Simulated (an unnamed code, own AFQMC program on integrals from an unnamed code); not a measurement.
**GeO (triplet): quantum Monte Carlo beside coupled cluster at distance Ge1–O2 = 1.850 Å, cc-pVDZ**

How near does AFQMC come to the top of the ladder for GeO (triplet)?

Computed with the unnamed code, Gaussian basis, and an in-house AFQMC program on its integrals; all values are calculated. Level: cc-pVDZ, frozen cores.

Plan: PBE (unrestricted); r2SCAN (unrestricted); PBE0 (unrestricted); B3LYP (unrestricted); wB97M-V (unrestricted); B2PLYP (unrestricted); CCSD(T) on UHF; CCSDT(Q) on UHF; Phaseless AFQMC, CISD trial on UHF; Phaseless AFQMC, single-determinant trial on UHF; Free-projection AFQMC, CISD trial on UHF; Free-projection AFQMC, CISD trial on UHF.

13 further runs of the same task are left out: 1 for a known fault of the program, 4 that didn't finish, 8 set aside as unsound or not needed.

**1. The geometry**

The geometry derives from a PBE0/def2-TZVP stationary point (not a proven minimum). One bond is set to the value named and the two fragments are kept rigid. No spin-orbit coupling is included. The filled d shell of Ge may be among the frozen orbitals whatever the setting's name suggests; the logs give the count.

2 atoms, charge 0, spin multiplicity 3.

Atoms are counted from 1 here; the program's logs count them from 0.

Bond lengths: Ge1–O2 1.850 Å.

**2. PBE (unrestricted)**

in.yaml

```yaml
crystal:
  periodic: [false, false, false]
  atoms:
    - {symbol: Ge, position_ang: [0.000000, 0.000000, 0.000000]}
    - {symbol: O, position_ang: [0.000000, 0.000000, 1.850446]}
basis:
  gaussian: {orbitals: cc-pVDZ}
magnetization: {spin_polarized: true, initial_magnetization: 2}
hamiltonian: {xc: {name: PBE}}
output: {orbitals: {seedname: orbitals}}
```

Started as:

```
$ dft run in.yaml --threads 1 --pin off --events-out ev --progress --plain --max-ram 1382MiB
```

What it wrote:

```text
Functional definition: PBE
  name "PBE"
  cite "Perdew, Burke & Ernzerhof, Phys. Rev. Lett. 77, 3865 (1996) doi:10.1103/PhysRevLett.77.3865"
  parent pbe
  parameter kappa = 0.804
  parameter beta = 0.06672455060314922
  exchange = pbe_x(kappa = kappa, mu = beta*pi^2/3)
  correlation = pbe_c(beta = beta)
458 factors; integrals over basis functions are off by at most 6.7e-4 eV
mean field evaluation 1: about -58541.7469 eV, gradient 4.2e1 eV
mean field evaluation 2: about -58374.5789 eV, gradient 1.4e2 eV
mean field evaluation 4: about -58548.4642 eV, gradient 1.8e1 eV
mean field evaluation 8: about -58550.4656 eV, gradient 1.9e-1 eV
mean field evaluation 16: about -58550.4633 eV, gradient 4.6e-5 eV
mean field evaluation 32: about -58549.1736 eV, gradient 1.1e1 eV
mean field evaluation 64: about -58550.0462 eV, gradient 8.8e-1 eV
mean field evaluation 96: about -58550.1051 eV, gradient 5.7e-2 eV
mean field -58550.46326218 eV, -2151.6898379555 hartree, gradient 2.4e-6 eV, S^2 2.005144; 13 other end points of the search recorded, 0 dependent functions left out
reference -58550.46328684 eV, -2151.6898388621 hartree; 21, 19 occupied and 20, 22 virtual orbitals, 458 factors
Total energy: -58550.46328684 eV, -2151.6898388621 hartree
```

Run time: 2.2 s. Hardware: 1 thread of Intel Xeon 6975P-C (Granite Rapids), shared host.

From the report: ⟨S²⟩ of the determinant 2.005 (pure triplet: 2.00).

**3. r2SCAN (unrestricted)**

in.yaml, as its differences from that of step 2:

```diff
@@ -8,3 +8,2 @@
 magnetization: {spin_polarized: true, initial_magnetization: 2}
-hamiltonian: {xc: {name: PBE}}
-output: {orbitals: {seedname: orbitals}}
+hamiltonian: {xc: {name: r2SCAN}}
```

The command is unchanged.

What it wrote, cut to the lines that bear on the results:

```text
Functional definition: r2SCAN
  name "r2SCAN"
  cite "Furness, Kaplan, Ning, Perdew & Sun, J. Phys. Chem. Lett. 11, 8208 (2020) doi:10.1021/acs.jpclett.0c02405"
  cite "Furness, Kaplan, Ning, Perdew & Sun, J. Phys. Chem. Lett. 11, 9248 (2020) doi:10.1021/acs.jpclett.0c03077"
  parent r2scan
[...]
458 factors; integrals over basis functions are off by at most 6.7e-4 eV
[...]
mean field -58559.81703607 eV, -2152.0335828058 hartree, gradient 1.8e-6 eV, S^2 2.012466; 11 other end points of the search recorded, 0 dependent functions left out
reference -58559.81704422 eV, -2152.0335831054 hartree; 21, 19 occupied and 20, 22 virtual orbitals, 458 factors
Total energy: -58559.81704422 eV, -2152.0335831054 hartree
```

It took 5.5 s on 1 thread of Intel Xeon 6975P-C (Granite Rapids), shared host.

From the report: ⟨S²⟩ of the determinant 2.012 (pure triplet: 2.00).

**4. PBE0 (unrestricted)**

in.yaml, as its differences from that of step 3:

```diff
@@ -8,2 +8,3 @@
 magnetization: {spin_polarized: true, initial_magnetization: 2}
-hamiltonian: {xc: {name: r2SCAN}}
+hamiltonian: {xc: {name: PBE0}}
+output: {orbitals: {seedname: orbitals}}
```

Same command.

What it wrote, cut to the lines that bear on the results:

```text
Functional definition: PBE0
  name "PBE0"
  cite "Adamo & Barone, J. Chem. Phys. 110, 6158 (1999) doi:10.1063/1.478522"
  cite "Perdew, Burke & Ernzerhof, Phys. Rev. Lett. 77, 3865 (1996) doi:10.1103/PhysRevLett.77.3865"
  parent pbe
[...]
458 factors; integrals over basis functions are off by at most 6.7e-4 eV
[...]
mean field -58551.83569044 eV, -2151.7402737642 hartree, gradient 3.2e-6 eV, S^2 2.007850; 5 other end points of the search recorded, 0 dependent functions left out
reference -58551.83570891 eV, -2151.7402744426 hartree; 21, 19 occupied and 20, 22 virtual orbitals, 458 factors
Total energy: -58551.83570891 eV, -2151.7402744426 hartree
```

Run time: 2.1 s. Hardware: 1 thread of Intel Xeon 6975P-C (Granite Rapids), shared host.

From the report: ⟨S²⟩ of the determinant 2.008 (pure triplet: 2.00).

**5. B3LYP (unrestricted)**

in.yaml, as its differences from that of step 4:

```diff
@@ -8,3 +8,2 @@
 magnetization: {spin_polarized: true, initial_magnetization: 2}
-hamiltonian: {xc: {name: PBE0}}
-output: {orbitals: {seedname: orbitals}}
+hamiltonian: {xc: {name: B3LYP}}
```

Same command.

What it wrote, cut to the lines that bear on the results:

```text
Functional definition: B3LYP
  name "B3LYP"
  cite "Stephens, Devlin, Chabalowski & Frisch, J. Phys. Chem. 98, 11623 (1994) doi:10.1021/j100096a001"
  cite "Becke, Phys. Rev. A 38, 3098 (1988) doi:10.1103/PhysRevA.38.3098"
  cite "Lee, Yang & Parr, Phys. Rev. B 37, 785 (1988) doi:10.1103/PhysRevB.37.785"
  cite "Vosko, Wilk & Nusair, Can. J. Phys. 58, 1200 (1980) doi:10.1139/p80-159"
[...]
458 factors; integrals over basis functions are off by at most 6.7e-4 eV
[...]
mean field -58562.41651349 eV, -2152.1291118391 hartree, gradient 4.6e-6 eV, S^2 2.006969; 8 other end points of the search recorded, 0 dependent functions left out
reference -58562.41667197 eV, -2152.1291176632 hartree; 21, 19 occupied and 20, 22 virtual orbitals, 458 factors
Total energy: -58562.41667197 eV, -2152.1291176632 hartree
```

Run time: 2.4 s. Hardware: 1 thread of Intel Xeon 6975P-C (Granite Rapids), shared host.

From the report: ⟨S²⟩ of the determinant 2.007 (pure triplet: 2.00).

**6. wB97M-V (unrestricted)**

in.yaml, as its differences from that of step 5:

```diff
@@ -8,2 +8,3 @@
 magnetization: {spin_polarized: true, initial_magnetization: 2}
-hamiltonian: {xc: {name: B3LYP}}
+hamiltonian: {xc: {name: wB97M-V}}
+output: {orbitals: {seedname: orbitals}}
```

Launched as before.

What it wrote, cut to the lines that bear on the results:

```text
Functional definition: wB97M-V
  name "wB97M-V"
  cite "Mardirossian & Head-Gordon, J. Chem. Phys. 144, 214110 (2016) doi:10.1063/1.4952647"
  cite "Becke, J. Chem. Phys. 107, 8554 (1997) doi:10.1063/1.475007"
  cite "Vydrov & Van Voorhis, J. Chem. Phys. 133, 244103 (2010) doi:10.1063/1.3521275"
  # Of w^i u^j: cxij and so on, Table III.
[...]
  gx(w, u) = 1 - cx + cx01*u + cx10*w
  gss(w, u) = css00 + css04*u^4 + css10*w + css20*w^2 + css43*w^4*u^3
  gos(w, u) = cos00 + cos10*w + (cos20 + cos21*u)*w^2 + (cos60 + cos61*u)*w^6
[...]
      + integral(e_c_pw_mod_opposite_spin*gos(b97_w_opposite, b97_u_opposite)) + vv10(b, c)
458 factors; integrals over basis functions are off by at most 6.7e-4 eV
107 factors; integrals over basis functions are off by at most 5.0e-6 eV
[...]
mean field -58557.55011310 eV, -2151.9502749234 hartree, gradient 1.4e-5 eV, S^2 2.007904; 4 other end points of the search recorded, 0 dependent functions left out
reference -58557.55013820 eV, -2151.9502758458 hartree; 21, 19 occupied and 20, 22 virtual orbitals, 458 factors
Total energy: -58557.55013820 eV, -2151.9502758458 hartree
```

Wall time 7.5 s (1 thread of Intel Xeon 6975P-C (Granite Rapids), shared host).

From the report: ⟨S²⟩ of the determinant 2.008 (pure triplet: 2.00).

**7. B2PLYP (unrestricted)**

in.yaml, as its differences from that of step 6:

```diff
@@ -8,3 +8,3 @@
 magnetization: {spin_polarized: true, initial_magnetization: 2}
-hamiltonian: {xc: {name: wB97M-V}}
-output: {orbitals: {seedname: orbitals}}
+hamiltonian: {xc: {name: B2PLYP}}
+correlation: {electrons: outside_noble_gas}
```

Same command.

What it wrote, cut to the lines that bear on the results:

```text
Functional definition: B2PLYP
  name "B2PLYP"
  cite "Grimme, J. Chem. Phys. 124, 034108 (2006) doi:10.1063/1.2148954"
  cite "Becke, Phys. Rev. A 38, 3098 (1988) doi:10.1103/PhysRevA.38.3098"
  cite "Lee, Yang & Parr, Phys. Rev. B 37, 785 (1988) doi:10.1103/PhysRevB.37.785"
[...]
458 factors; integrals over basis functions are off by at most 6.7e-4 eV
[...]
mean field -58546.38692739 eV, -2151.5400354152 hartree, gradient 1.9e-6 eV, S^2 2.012159; 9 other end points of the search recorded, 0 dependent functions left out
15 core orbitals not correlated: weight in the atoms' cores, before any rotation towards them, 0.994 or more for the frozen orbitals, at most 0.008 for the correlated occupied ones
reference -58546.38702720 eV, -2151.5400390832 hartree; 6, 4 occupied and 20, 22 virtual orbitals, 458 factors
second order -6.68180547 eV of doubles, -0.00000000 eV of singles
Total energy: -58548.19111468 eV, -2151.6063380752 hartree
```

Run time: 3.7 s. Hardware: 1 thread of Intel Xeon 6975P-C (Granite Rapids), shared host.

From the report: ⟨S²⟩ of the determinant 2.012 (pure triplet: 2.00).

**8. CCSD(T) on UHF**

in.yaml, as its differences from that of step 7:

```diff
@@ -8,3 +8,2 @@
 magnetization: {spin_polarized: true, initial_magnetization: 2}
-hamiltonian: {xc: {name: B2PLYP}}
-correlation: {electrons: outside_noble_gas}
+correlation: {method: ccsd_t, electrons: outside_noble_gas, hamiltonian_folder: ham}
```

Launched as before.

What it wrote, cut to the lines that bear on the results:

```text
Functional definition: HF
  name "HF"
  cite "Fock, Z. Phys. 61, 126 (1930) doi:10.1007/BF01340294"
  parent pbe
[...]
458 factors; integrals over basis functions are off by at most 6.7e-4 eV
[...]
mean field -58508.09807041 eV, -2150.1329458744 hartree, gradient 1.8e-6 eV, S^2 2.027017; 17 other end points of the search recorded, 0 dependent functions left out
determinant -58508.09807041 eV, -2150.1329458744 hartree, with singles and doubles -58514.06506785 eV, -2150.3522289857 hartree
determinant -58507.81367501 eV, -2150.1224945362 hartree, with singles and doubles -58513.75031523 eV, -2150.3406620401 hartree
determinant -58506.91100207 eV, -2150.0893219176 hartree, with singles and doubles -58513.32414680 eV, -2150.3250006394 hartree
determinant -58505.93763428 eV, -2150.0535513108 hartree, with singles and doubles -58512.82889387 eV, -2150.3068004296 hartree
determinant -58508.09807041 eV, -2150.1329458744 hartree, with singles and doubles -58514.07252270 eV, -2150.3525029465 hartree
determinant -58507.81367501 eV, -2150.1224945362 hartree, with singles and doubles -58513.75251751 eV, -2150.3407429725 hartree
15 core orbitals not correlated: weight in the atoms' cores, before any rotation towards them, 0.995 or more for the frozen orbitals, at most 0.007 for the correlated occupied ones
reference -58508.09807041 eV, -2150.1329458744 hartree; 6, 4 occupied and 20, 22 virtual orbitals, 458 factors
second order -5.28680260 eV of doubles, -0.00000000 eV of singles
cycle   1  -5.97445111 eV  change    1.2e-6 eV  update   3.1e-6
perturbative correction -0.16550681 eV, -0.0060822633 hartree
Total energy: -58514.23802833 eV, -2150.3585851662 hartree
```

Run time: 6 s. Hardware: 1 thread of Intel Xeon 6975P-C (Granite Rapids), shared host.

From the report: ⟨S²⟩ of the determinant 2.027 (pure triplet: 2.00); correlation -6.1400 eV; T1 0.026; largest double amplitude 0.07.

This run also writes the integrals to the folder ham.

**9. CCSDT(Q) on UHF**

in.yaml, as its differences from that of step 8:

```diff
@@ -8,2 +8,2 @@
 magnetization: {spin_polarized: true, initial_magnetization: 2}
-correlation: {method: ccsd_t, electrons: outside_noble_gas, hamiltonian_folder: ham}
+correlation: {method: ccsdt_q, electrons: outside_noble_gas}
```

The command is unchanged.

What it wrote, cut to the lines that bear on the results:

```text
Functional definition: HF
  name "HF"
  cite "Fock, Z. Phys. 61, 126 (1930) doi:10.1007/BF01340294"
  parent pbe
[...]
748 factors; integrals over basis functions are off by at most 1.7e-7 eV
[...]
mean field -58508.09824039 eV, -2150.1329521211 hartree, gradient 5.7e-6 eV, S^2 2.027017; 17 other end points of the search recorded, 0 dependent functions left out
determinant -58508.09824039 eV, -2150.1329521211 hartree, with singles and doubles -58514.06524493 eV, -2150.3522354934 hartree
determinant -58507.81385184 eV, -2150.1225010344 hartree, with singles and doubles -58513.75049517 eV, -2150.3406686529 hartree
determinant -58506.91118843 eV, -2150.0893287661 hartree, with singles and doubles -58513.32433301 eV, -2150.3250074823 hartree
determinant -58505.93779962 eV, -2150.0535573869 hartree, with singles and doubles -58512.82907870 eV, -2150.3068072223 hartree
determinant -58508.09824039 eV, -2150.1329521211 hartree, with singles and doubles -58514.07269931 eV, -2150.3525094366 hartree
determinant -58507.81385184 eV, -2150.1225010344 hartree, with singles and doubles -58513.75269795 eV, -2150.3407496036 hartree
15 core orbitals not correlated: weight in the atoms' cores, before any rotation towards them, 0.995 or more for the frozen orbitals, at most 0.007 for the correlated occupied ones
reference -58508.09824039 eV, -2150.1329521211 hartree; 6, 4 occupied and 20, 22 virtual orbitals, 748 factors
second order -5.28681554 eV of doubles, -0.00000000 eV of singles
cycle   1  -5.65279350 eV  change   -3.7e-1 eV  update   9.4e-2
[...]
cycle   8  -6.28441119 eV  change   -4.2e-7 eV  update   7.8e-8
perturbative correction -0.08156840 eV, -0.0029975833 hartree
Total energy: -58514.46421998 eV, -2150.3668975558 hartree
```

Run time: 14 s. Hardware: 1 thread of Intel Xeon 6975P-C (Granite Rapids), shared host.

From the report: ⟨S²⟩ of the determinant 2.027 (pure triplet: 2.00); correlation -6.3660 eV; T1 0.032; largest double amplitude 0.47.

[end of part 1 of 2]
